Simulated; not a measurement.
# CoN (singlet): trial inputs and their diagnosis

2 inputs are run for CoN (singlet) as typed; the log has to tell whether the result can be used and what must change.

The runs use an electronic-structure code, Gaussian basis; the settings change from run to run.

7 further runs of the same task are left out: 3 that didn't finish, 4 set aside as unsound or not needed. Runs told in other sessions of the task aren't counted.

### 1 The geometry

The geometry is a PBE0/def2-TZVP stationary point (not a proven minimum).

2 atoms, charge 0, spin multiplicity 1.

Atoms are counted from 1 here; the program's logs count them from 0.

Bond lengths: Co1–N2 1.504 Å.

### 2 Input 1

Contents of in.yaml:

```yaml
crystal:
  periodic: [false, false, false]
  atoms:
    - {symbol: Co, position_ang: [0.000000, 0.000000, 0.000000]}
    - {symbol: N, position_ang: [0.000000, 0.000000, 1.504200]}
basis:
  gaussian: {orbitals: "6-31G*"}
correlation: {active_space: {window: {electrons: 2, orbitals: 2}, states: [{multiplicity: 1, irrep: Sigma, weights: [1]}]}}
```

On the command line:

```bash
$ dft run in.yaml --threads 1 --pin off --events-out ev --progress --plain --max-ram 2393MiB
```

Log:

```text
Functional definition: HF
  name "HF"
  cite "Fock, Z. Phys. 61, 126 (1930) doi:10.1007/BF01340294"
  parent pbe
  exchange = exact_x
  correlation = 0
833 factors; integrals over basis functions are off by at most 1.1e-7 eV
mean field evaluation 1: about -39046.3303 eV, gradient 7.2e1 eV
mean field evaluation 2: about -39046.4718 eV, gradient 7.2e1 eV
mean field evaluation 4: about -39054.3077 eV, gradient 1.3e1 eV
mean field evaluation 8: about -39055.0939 eV, gradient 7.9e-1 eV
mean field evaluation 16: about -39055.0843 eV, gradient 1.6e-2 eV
mean field evaluation 32: about -39055.3670 eV, gradient 9.1e-7 eV
mean field evaluation 64: about -39055.3676 eV, gradient 3.1e-4 eV
mean field evaluation 96: about -39055.3669 eV, gradient 3.0e-2 eV
mean field evaluation 128: about -39054.4533 eV, gradient 2.2e-6 eV
mean field evaluation 160: about -39055.4069 eV, gradient 3.1e-1 eV
mean field evaluation 192: about -39055.2914 eV, gradient 1.1e0 eV
mean field evaluation 224: about -39055.3633 eV, gradient 2.1e-1 eV
mean field evaluation 256: about -39055.2239 eV, gradient 6.3e0 eV
mean field evaluation 288: about -39055.3673 eV, gradient 6.0e-2 eV
mean field evaluation 320: about -39055.0378 eV, gradient 6.6e-1 eV
mean field evaluation 352: about -39054.1054 eV, gradient 1.3e1 eV
mean field evaluation 384: about -39055.3364 eV, gradient 1.5e0 eV
mean field evaluation 416: about -39055.3680 eV, gradient 1.2e-1 eV
mean field -39055.36802018 eV, -1435.2583020623 hartree, gradient 5.3e-6 eV, S^2 0.000000; 21 other end points of the search recorded, 0 dependent functions left out
reference -39055.36696228 eV, -1435.2582631854 hartree; 17, 17 occupied and 34, 34 virtual orbitals, 833 factors
Error: the irrep Sigma is not accepted for these orbitals, which take A1, B1, B2, A2, or 1 to 4
```

Run time: 4.2 s. Hardware: 1 thread of Intel Xeon 6975P-C, shared host.

Diagnosis: The run stopped with an error. The symmetry label isn't among those of the (sub)group in which the program labels its orbitals. Cure: name an irrep that the log lists.

### 3 Input 2

Contents of in.yaml:

```yaml
crystal:
  periodic: [false, false, false]
  atoms:
    - {symbol: Co, position_ang: [0.000000, 0.000000, 0.000000]}
    - {symbol: N, position_ang: [0.000000, 0.000000, 1.504200]}
basis:
  gaussian: {orbitals: def2-SVP}
correlation: {active_space: {window: {electrons: 2, orbitals: 2}}}
magnetization: {spin_polarized: true, initial_magnetization: 0}
```

Launched as before.

Log:

```text
Error: invalid value for `correlation.active_space`: it starts from restricted Hartree–Fock orbitals; set hamiltonian.xc: hf without magnetization.spin_polarized
```

Run time: 0.03 s. Hardware: 1 thread of Intel Xeon 6975P-C, shared host.

What is wrong: The run was refused. An active space is asked on unrestricted orbitals. Cure: drop spin_polarized: true.

### 4 Summary

| input | level | ended | cause | time |
| --- | --- | --- | --- | --- |
| 1 | CASSCF(2,2)/6-31G* | stopped by an error | the symmetry label isn't among those of the (sub)group in which the program labels its orbitals | 4.2 s |
| 2 | CASSCF(2,2)/def2-SVP | refused | an active space is asked on unrestricted orbitals | 0.03 s |

1 stopped by an error, 1 refused.
